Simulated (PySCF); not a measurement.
# CBrF₃: core binding energies at several levels of theory, part 2 of 3

PySCF 2.14.0. Atoms count from 0. The steps go on from the part before.

**7. Core holes by ΔSCF: PBE, X2C**

What the job is given:

```
{"job": {"kind": "xps", "xc": "PBE"}, "charge": 0, "multiplicity": 1}
F     -0.567389    -0.617447    -1.080824
C     -0.109179    -0.001796    -0.009636
F     -0.600859    -0.588925     1.062569
F     -0.509596     1.253096    -0.031945
Br     1.820592    -0.078899     0.021946
```

Method: delta-SCF UKS PBE, pcX-2 on the ionised atom, pcseg-1 elsewhere, spin-free X2C.

Log:

```text
ground state, core basis on atom 0 (F), 114 functions
  cycle   1  E = -2935.72501766  |g| = 8.74e-01
  cycle   2  E = -2935.27461444  |g| = 1.86e+00
  cycle   3  E = -2935.86006506  |g| = 6.40e-02
  cycle   4  E = -2935.86010360  |g| = 6.04e-02
  cycle   5  E = -2935.86099394  |g| = 1.29e-02
  cycle   6  E = -2935.86102744  |g| = 1.95e-03
  cycle   7  E = -2935.86102609  |g| = 1.23e-03
  cycle   8  E = -2935.86103491  |g| = 1.35e-04
  E(ground) = -2935.86471330 Eh
hole in F 1s of atom 0
  cycle   1  E = -2909.47420420  |g| = 2.61e+00
  cycle   2  E = -2908.38033842  |g| = 2.71e+00
  cycle   3  E = -2909.94339688  |g| = 8.97e-01
  cycle   4  E = -2910.19022057  |g| = 6.38e-01
  cycle   5  E = -2910.36837049  |g| = 7.52e-02
  cycle   6  E = -2910.36902555  |g| = 5.98e-02
  cycle   7  E = -2910.37029647  |g| = 1.54e-02
  cycle   8  E = -2910.37041675  |g| = 1.72e-03
  cycle   9  E = -2910.37041761  |g| = 1.64e-04
  E(ion) = -2910.37419446 Eh   <S^2> = 0.7545   hole on atom = 1.000   binding energy = 693.632 eV
ground state, core basis on atom 1 (C), 114 functions
  cycle   1  E = -2935.82495961  |g| = 1.21e-01
  cycle   2  E = -2935.82063424  |g| = 1.88e-01
  cycle   3  E = -2935.82641753  |g| = 2.43e-02
  cycle   4  E = -2935.82650473  |g| = 8.21e-03
  cycle   5  E = -2935.82652378  |g| = 7.48e-04
  cycle   6  E = -2935.82652566  |g| = 1.11e-04
  E(ground) = -2935.83034038 Eh
hole in C 1s of atom 1
  cycle   1  E = -2924.32182637  |g| = 1.52e+00
  cycle   2  E = -2917.57674988  |g| = 3.70e+00
  cycle   3  E = -2924.20286139  |g| = 1.06e+00
  cycle   4  E = -2924.70994273  |g| = 6.35e-01
  cycle   5  E = -2924.84435933  |g| = 1.83e-01
  cycle   6  E = -2924.85837557  |g| = 2.92e-02
  cycle   7  E = -2924.85858032  |g| = 1.32e-02
  cycle   8  E = -2924.85868244  |g| = 3.36e-03
  cycle   9  E = -2924.85868411  |g| = 1.38e-03
  cycle  10  E = -2924.85868527  |g| = 4.82e-04
  E(ion) = -2924.86258459 Eh   <S^2> = 0.7649   hole on atom = 1.000   binding energy = 298.448 eV
```

Wall time 4.1 s (1 thread of Intel Xeon Platinum 8259CL at 2.50GHz, shared host); peak memory 0.43 GiB.

The holes in one table. −ε is the ground-state orbital energy:

```csv
hole,stands for,environment,ΔSCF (eV),−ε (eV),⟨S²⟩,measured (eV)
F1s on F0,"F0, F2, F3",fluorine of a CF3 group,693.63,662.4,0.755,–
C1s on C1,C1,CF3 carbon,298.45,277.2,0.765,299.74
```

Measured: gas; Wang, Chong, Molecules 2025, 30, 2887 (The role of exchange energy in modeling core-electron binding energies of strongly polar bonds).

Each hole run stands for the others of its class of like atoms.

**8. Core-electron binding energies: TPSS, X2C**

Settings changed since step 7:

```diff
@@ -1,2 +1,2 @@
-{"job": {"kind": "xps", "xc": "PBE"}, "charge": 0, "multiplicity": 1}
+{"job": {"kind": "xps", "xc": "TPSS"}, "charge": 0, "multiplicity": 1}
 F     -0.567389    -0.617447    -1.080824
```

With the program's defaults for keys left out, this is: delta-SCF UKS TPSS, pcX-2 on the ionised atom, pcseg-1 elsewhere, spin-free X2C.

Log:

```text
ground state, core basis on atom 0 (F), 114 functions
  cycle   1  E = -2936.34178173  |g| = 9.03e-01
  cycle   2  E = -2935.92068973  |g| = 1.83e+00
  cycle   3  E = -2936.48419647  |g| = 6.09e-02
  cycle   4  E = -2936.48425486  |g| = 5.79e-02
  cycle   5  E = -2936.48508656  |g| = 1.15e-02
  cycle   6  E = -2936.48511154  |g| = 1.70e-03
  cycle   7  E = -2936.48511322  |g| = 1.16e-03
  cycle   8  E = -2936.48511372  |g| = 1.45e-04
  E(ground) = -2936.49021374 Eh
hole in F 1s of atom 0
  cycle   1  E = -2910.06199752  |g| = 2.61e+00
  cycle   2  E = -2909.24937153  |g| = 2.58e+00
  cycle   3  E = -2910.61812965  |g| = 8.19e-01
  cycle   4  E = -2910.79670814  |g| = 6.06e-01
  cycle   5  E = -2910.95543614  |g| = 6.01e-02
  cycle   6  E = -2910.95599573  |g| = 4.19e-02
  cycle   7  E = -2910.95664740  |g| = 1.21e-02
  cycle   8  E = -2910.95671926  |g| = 1.19e-03
  cycle   9  E = -2910.95671907  |g| = 1.67e-04
  E(ion) = -2910.96190204 Eh   <S^2> = 0.7548   hole on atom = 1.000   binding energy = 694.661 eV
ground state, core basis on atom 1 (C), 114 functions
  cycle   1  E = -2936.44955261  |g| = 4.38e-01
  cycle   2  E = -2936.44535697  |g| = 1.89e-01
  cycle   3  E = -2936.44033931  |g| = 2.56e-01
  cycle   4  E = -2936.45125434  |g| = 9.07e-03
  cycle   5  E = -2936.45127156  |g| = 2.40e-03
  cycle   6  E = -2936.45127471  |g| = 4.03e-04
  E(ground) = -2936.45671955 Eh
hole in C 1s of atom 1
  cycle   1  E = -2924.90803777  |g| = 1.52e+00
  cycle   2  E = -2918.47369254  |g| = 3.70e+00
  cycle   3  E = -2924.87560072  |g| = 9.96e-01
  cycle   4  E = -2925.30442527  |g| = 6.20e-01
  cycle   5  E = -2925.44009661  |g| = 1.66e-01
  cycle   6  E = -2925.45177941  |g| = 2.60e-02
  cycle   7  E = -2925.45193315  |g| = 1.07e-02
  cycle   8  E = -2925.45199832  |g| = 3.44e-03
  cycle   9  E = -2925.45200747  |g| = 1.14e-03
  cycle  10  E = -2925.45200915  |g| = 8.48e-04
  cycle  11  E = -2925.45200557  |g| = 1.48e-04
  E(ion) = -2925.45750261 Eh   <S^2> = 0.7667   hole on atom = 1.000   binding energy = 299.304 eV
```

Run time: 6.2 s. Hardware: 1 thread of Intel Xeon Platinum 8259CL at 2.50GHz, shared host; peak memory 0.43 GiB.

Binding energies by hole, beside the orbital energy of the ground state; the difference holds orbital relaxation and, for a density functional, its self-interaction error:

```csv
hole,stands for,environment,ΔSCF (eV),−ε (eV),⟨S²⟩,measured (eV)
F1s on F0,"F0, F2, F3",fluorine of a CF3 group,694.66,666.5,0.755,–
C1s on C1,C1,CF3 carbon,299.30,280.1,0.767,299.74
```

Measured: gas; Wang, Chong, Molecules 2025, 30, 2887 (The role of exchange energy in modeling core-electron binding energies of strongly polar bonds).

Each hole run stands for the others of its class of like atoms.

**9. Core-electron binding energies: HF, X2C**

Settings changed since step 8:

```diff
@@ -1,2 +1,2 @@
-{"job": {"kind": "xps", "xc": "TPSS"}, "charge": 0, "multiplicity": 1}
+{"job": {"kind": "xps", "xc": "HF"}, "charge": 0, "multiplicity": 1}
 F     -0.567389    -0.617447    -1.080824
```

With the program's defaults for keys left out, this is: delta-SCF UKS HF, pcX-2 on the ionised atom, pcseg-1 elsewhere, spin-free X2C.

Log:

```text
ground state, core basis on atom 0 (F), 114 functions
  cycle   1  E = -2933.08616418  |g| = 1.00e+00
  cycle   2  E = -2933.21638042  |g| = 6.88e-01
  cycle   3  E = -2933.30039710  |g| = 5.29e-02
  cycle   4  E = -2933.30147452  |g| = 1.83e-02
  cycle   5  E = -2933.30159394  |g| = 4.64e-03
  cycle   6  E = -2933.30160379  |g| = 9.83e-04
  cycle   7  E = -2933.30160441  |g| = 2.54e-04
  E(ground) = -2933.30160441 Eh
hole in F 1s of atom 0
  cycle   1  E = -2906.90164512  |g| = 2.56e+00
  cycle   2  E = -2907.55379476  |g| = 1.17e+00
  cycle   3  E = -2907.78091730  |g| = 9.68e-02
  cycle   4  E = -2907.78330289  |g| = 3.31e-02
  cycle   5  E = -2907.78371322  |g| = 1.27e-02
  cycle   6  E = -2907.78383781  |g| = 3.64e-03
  cycle   7  E = -2907.78385117  |g| = 1.20e-03
  cycle   8  E = -2907.78385310  |g| = 6.46e-04
  cycle   9  E = -2907.78385405  |g| = 3.58e-04
  E(ion) = -2907.78385405 Eh   <S^2> = 0.7617   hole on atom = 1.000   binding energy = 694.373 eV
ground state, core basis on atom 1 (C), 114 functions
  cycle   1  E = -2933.26750244  |g| = 7.64e-02
  cycle   2  E = -2933.26813964  |g| = 4.33e-02
  cycle   3  E = -2933.26842183  |g| = 4.72e-03
  cycle   4  E = -2933.26842777  |g| = 8.30e-04
  cycle   5  E = -2933.26842820  |g| = 3.55e-04
  E(ground) = -2933.26842820 Eh
hole in C 1s of atom 1
  cycle   1  E = -2921.68131232  |g| = 1.48e+00
  cycle   2  E = -2921.87265486  |g| = 1.06e+00
  cycle   3  E = -2922.20795929  |g| = 1.94e-01
  cycle   4  E = -2922.22321789  |g| = 4.80e-02
  cycle   5  E = -2922.22527587  |g| = 2.82e-02
  cycle   6  E = -2922.23082795  |g| = 5.14e-02
  cycle   7  E = -2922.22614035  |g| = 1.90e-02
  cycle   8  E = -2922.22694851  |g| = 1.38e-02
  cycle   9  E = -2922.22726124  |g| = 6.88e-03
  cycle  10  E = -2922.22730580  |g| = 2.14e-03
  cycle  11  E = -2922.22730980  |g| = 8.79e-04
  cycle  12  E = -2922.22731095  |g| = 3.73e-04
  E(ion) = -2922.22731095 Eh   <S^2> = 0.8470   hole on atom = 1.000   binding energy = 300.444 eV
```

It took 5.8 s on 1 thread of Intel Xeon Platinum 8259CL at 2.50GHz, shared host; peak memory 0.43 GiB.

Binding energies by hole, beside the orbital energy of the ground state; the difference holds orbital relaxation and, for a density functional, its self-interaction error:

```csv
hole,stands for,environment,ΔSCF (eV),−ε (eV),⟨S²⟩,measured (eV)
F1s on F0,"F0, F2, F3",fluorine of a CF3 group,694.37,718.4,0.762,–
C1s on C1,C1,CF3 carbon,300.44,315.3,0.847,299.74
```

Measured: gas; Wang, Chong, Molecules 2025, 30, 2887 (The role of exchange energy in modeling core-electron binding energies of strongly polar bonds).

Each hole run stands for the others of its class of like atoms.

**10. X-ray photoelectron lines: CAM-B3LYP, X2C**

Settings changed since step 9:

```diff
@@ -1,2 +1,2 @@
-{"job": {"kind": "xps", "xc": "HF"}, "charge": 0, "multiplicity": 1}
+{"job": {"kind": "xps", "xc": "CAM-B3LYP"}, "charge": 0, "multiplicity": 1}
 F     -0.567389    -0.617447    -1.080824
```

With the program's defaults for keys left out, this is: delta-SCF UKS CAM-B3LYP, pcX-2 on the ionised atom, pcseg-1 elsewhere, spin-free X2C.

Log:

```text
ground state, core basis on atom 0 (F), 114 functions
  cycle   1  E = -2936.40123292  |g| = 1.01e+00
  cycle   2  E = -2936.27205991  |g| = 1.41e+00
  cycle   3  E = -2936.60316329  |g| = 3.49e-02
  cycle   4  E = -2936.60335400  |g| = 2.18e-02
  cycle   5  E = -2936.60342696  |g| = 5.01e-03
  cycle   6  E = -2936.60343118  |g| = 1.29e-03
  cycle   7  E = -2936.60343004  |g| = 6.75e-04
  cycle   8  E = -2936.60343106  |g| = 9.86e-05
  E(ground) = -2936.60697599 Eh
hole in F 1s of atom 0
  cycle   1  E = -2910.18287624  |g| = 2.60e+00
  cycle   2  E = -2910.32357663  |g| = 1.97e+00
  cycle   3  E = -2911.04207741  |g| = 3.08e-01
  cycle   4  E = -2911.05614509  |g| = 2.05e-01
  cycle   5  E = -2911.07024576  |g| = 1.29e-02
  cycle   6  E = -2911.07031505  |g| = 4.12e-03
  cycle   7  E = -2911.07032123  |g| = 1.52e-03
  cycle   8  E = -2911.07032178  |g| = 4.16e-04
  E(ion) = -2911.07392040 Eh   <S^2> = 0.7549   hole on atom = 1.000   binding energy = 694.790 eV
ground state, core basis on atom 1 (C), 114 functions
  cycle   1  E = -2936.56799253  |g| = 8.16e-02
  cycle   2  E = -2936.56765019  |g| = 8.55e-02
  cycle   3  E = -2936.56877578  |g| = 8.91e-03
  cycle   4  E = -2936.56878756  |g| = 8.00e-04
  cycle   5  E = -2936.56878473  |g| = 4.20e-04
  E(ground) = -2936.57259135 Eh
hole in C 1s of atom 1
  cycle   1  E = -2925.01102250  |g| = 1.51e+00
  cycle   2  E = -2924.21424624  |g| = 2.04e+00
  cycle   3  E = -2925.50715426  |g| = 3.27e-01
  cycle   4  E = -2925.54539006  |g| = 9.34e-02
  cycle   5  E = -2925.54803381  |g| = 2.86e-02
  cycle   6  E = -2925.54840855  |g| = 6.60e-03
  cycle   7  E = -2925.54845744  |g| = 2.60e-03
  cycle   8  E = -2925.54847354  |g| = 9.43e-04
  cycle   9  E = -2925.54847678  |g| = 3.36e-04
  E(ion) = -2925.55233228 Eh   <S^2> = 0.7669   hole on atom = 1.000   binding energy = 299.877 eV
```

Wall time 10 s (1 thread of Intel Xeon Platinum 8259CL at 2.50GHz, shared host); peak memory 0.49 GiB.

Binding energies by hole, beside the orbital energy of the ground state; the difference holds orbital relaxation and, for a density functional, its self-interaction error:

```csv
hole,stands for,environment,ΔSCF (eV),−ε (eV),⟨S²⟩,measured (eV)
F1s on F0,"F0, F2, F3",fluorine of a CF3 group,694.79,676.1,0.755,–
C1s on C1,C1,CF3 carbon,299.88,287.7,0.767,299.74
```

Measured: gas; Wang, Chong, Molecules 2025, 30, 2887 (The role of exchange energy in modeling core-electron binding energies of strongly polar bonds).

Each hole run stands for the others of its class of like atoms.

**11. X-ray photoelectron lines: SCAN, X2C**

Settings changed since step 10:

```diff
@@ -1,2 +1,2 @@
-{"job": {"kind": "xps", "xc": "CAM-B3LYP"}, "charge": 0, "multiplicity": 1}
+{"job": {"kind": "xps", "basis": "pcX-1"}, "charge": 0, "multiplicity": 1}
 F     -0.567389    -0.617447    -1.080824
```

Level: delta-SCF UKS SCAN, pcX-1 on the ionised atom, pcseg-1 elsewhere, spin-free X2C.

Log:

```text
ground state, core basis on atom 0 (F), 93 functions
  cycle   1  E = -2936.25729335  |g| = 8.87e-01
  cycle   2  E = -2935.94258460  |g| = 1.64e+00
  cycle   3  E = -2936.39132097  |g| = 5.09e-02
  cycle   4  E = -2936.39157720  |g| = 4.24e-02
  cycle   5  E = -2936.39202264  |g| = 9.34e-03
  cycle   6  E = -2936.39203851  |g| = 2.69e-03
  cycle   7  E = -2936.39204152  |g| = 1.56e-03
  cycle   8  E = -2936.39203751  |g| = 1.66e-04
  E(ground) = -2936.52934832 Eh
hole in F 1s of atom 0
  cycle   1  E = -2909.97379176  |g| = 2.57e+00
  cycle   2  E = -2909.49714616  |g| = 2.30e+00
  cycle   3  E = -2910.59772522  |g| = 7.15e-01
  cycle   4  E = -2910.74636408  |g| = 4.73e-01
  cycle   5  E = -2910.83986732  |g| = 4.98e-02
  cycle   6  E = -2910.84039566  |g| = 2.71e-02
  cycle   7  E = -2910.84068934  |g| = 8.86e-03
  cycle   8  E = -2910.84072246  |g| = 1.25e-03
  cycle   9  E = -2910.84072677  |g| = 2.56e-04
  E(ion) = -2910.98338928 Eh   <S^2> = 0.7568   hole on atom = 1.000   binding energy = 695.141 eV
ground state, core basis on atom 1 (C), 93 functions
  cycle   1  E = -2936.38963115  |g| = 3.74e-02
  cycle   2  E = -2936.38931355  |g| = 5.33e-02
  cycle   3  E = -2936.38984187  |g| = 7.90e-03
  cycle   4  E = -2936.38984550  |g| = 2.13e-03
  cycle   5  E = -2936.38984732  |g| = 6.19e-04
  cycle   6  E = -2936.38984848  |g| = 5.04e-05
  E(ground) = -2936.52402663 Eh
hole in C 1s of atom 1
  cycle   1  E = -2924.83256605  |g| = 1.50e+00
  cycle   2  E = -2919.56579095  |g| = 3.46e+00
  cycle   3  E = -2924.92634495  |g| = 8.73e-01
  cycle   4  E = -2925.24818870  |g| = 5.67e-01
  cycle   5  E = -2925.36311209  |g| = 1.43e-01
  cycle   6  E = -2925.37165346  |g| = 2.31e-02
  cycle   7  E = -2925.37178783  |g| = 1.13e-02
  cycle   8  E = -2925.37184234  |g| = 6.71e-03
  cycle   9  E = -2925.37185568  |g| = 2.20e-03
  cycle  10  E = -2925.37185958  |g| = 9.51e-04
  cycle  11  E = -2925.37185746  |g| = 2.08e-04
  E(ion) = -2925.50586018 Eh   <S^2> = 0.7746   hole on atom = 1.000   binding energy = 299.820 eV
```

Run time: 4.4 s. Hardware: 1 thread of Intel Xeon Platinum 8259CL at 2.50GHz, shared host; peak memory 0.49 GiB.

The holes in one table. −ε is the ground-state orbital energy:

```csv
hole,stands for,environment,ΔSCF (eV),−ε (eV),⟨S²⟩,measured (eV)
F1s on F0,"F0, F2, F3",fluorine of a CF3 group,695.14,668.4,0.757,–
C1s on C1,C1,CF3 carbon,299.82,282.1,0.775,299.74
```

Measured: gas; Wang, Chong, Molecules 2025, 30, 2887 (The role of exchange energy in modeling core-electron binding energies of strongly polar bonds).

Each hole run stands for the others of its class of like atoms.

[end of part 2 of 3]
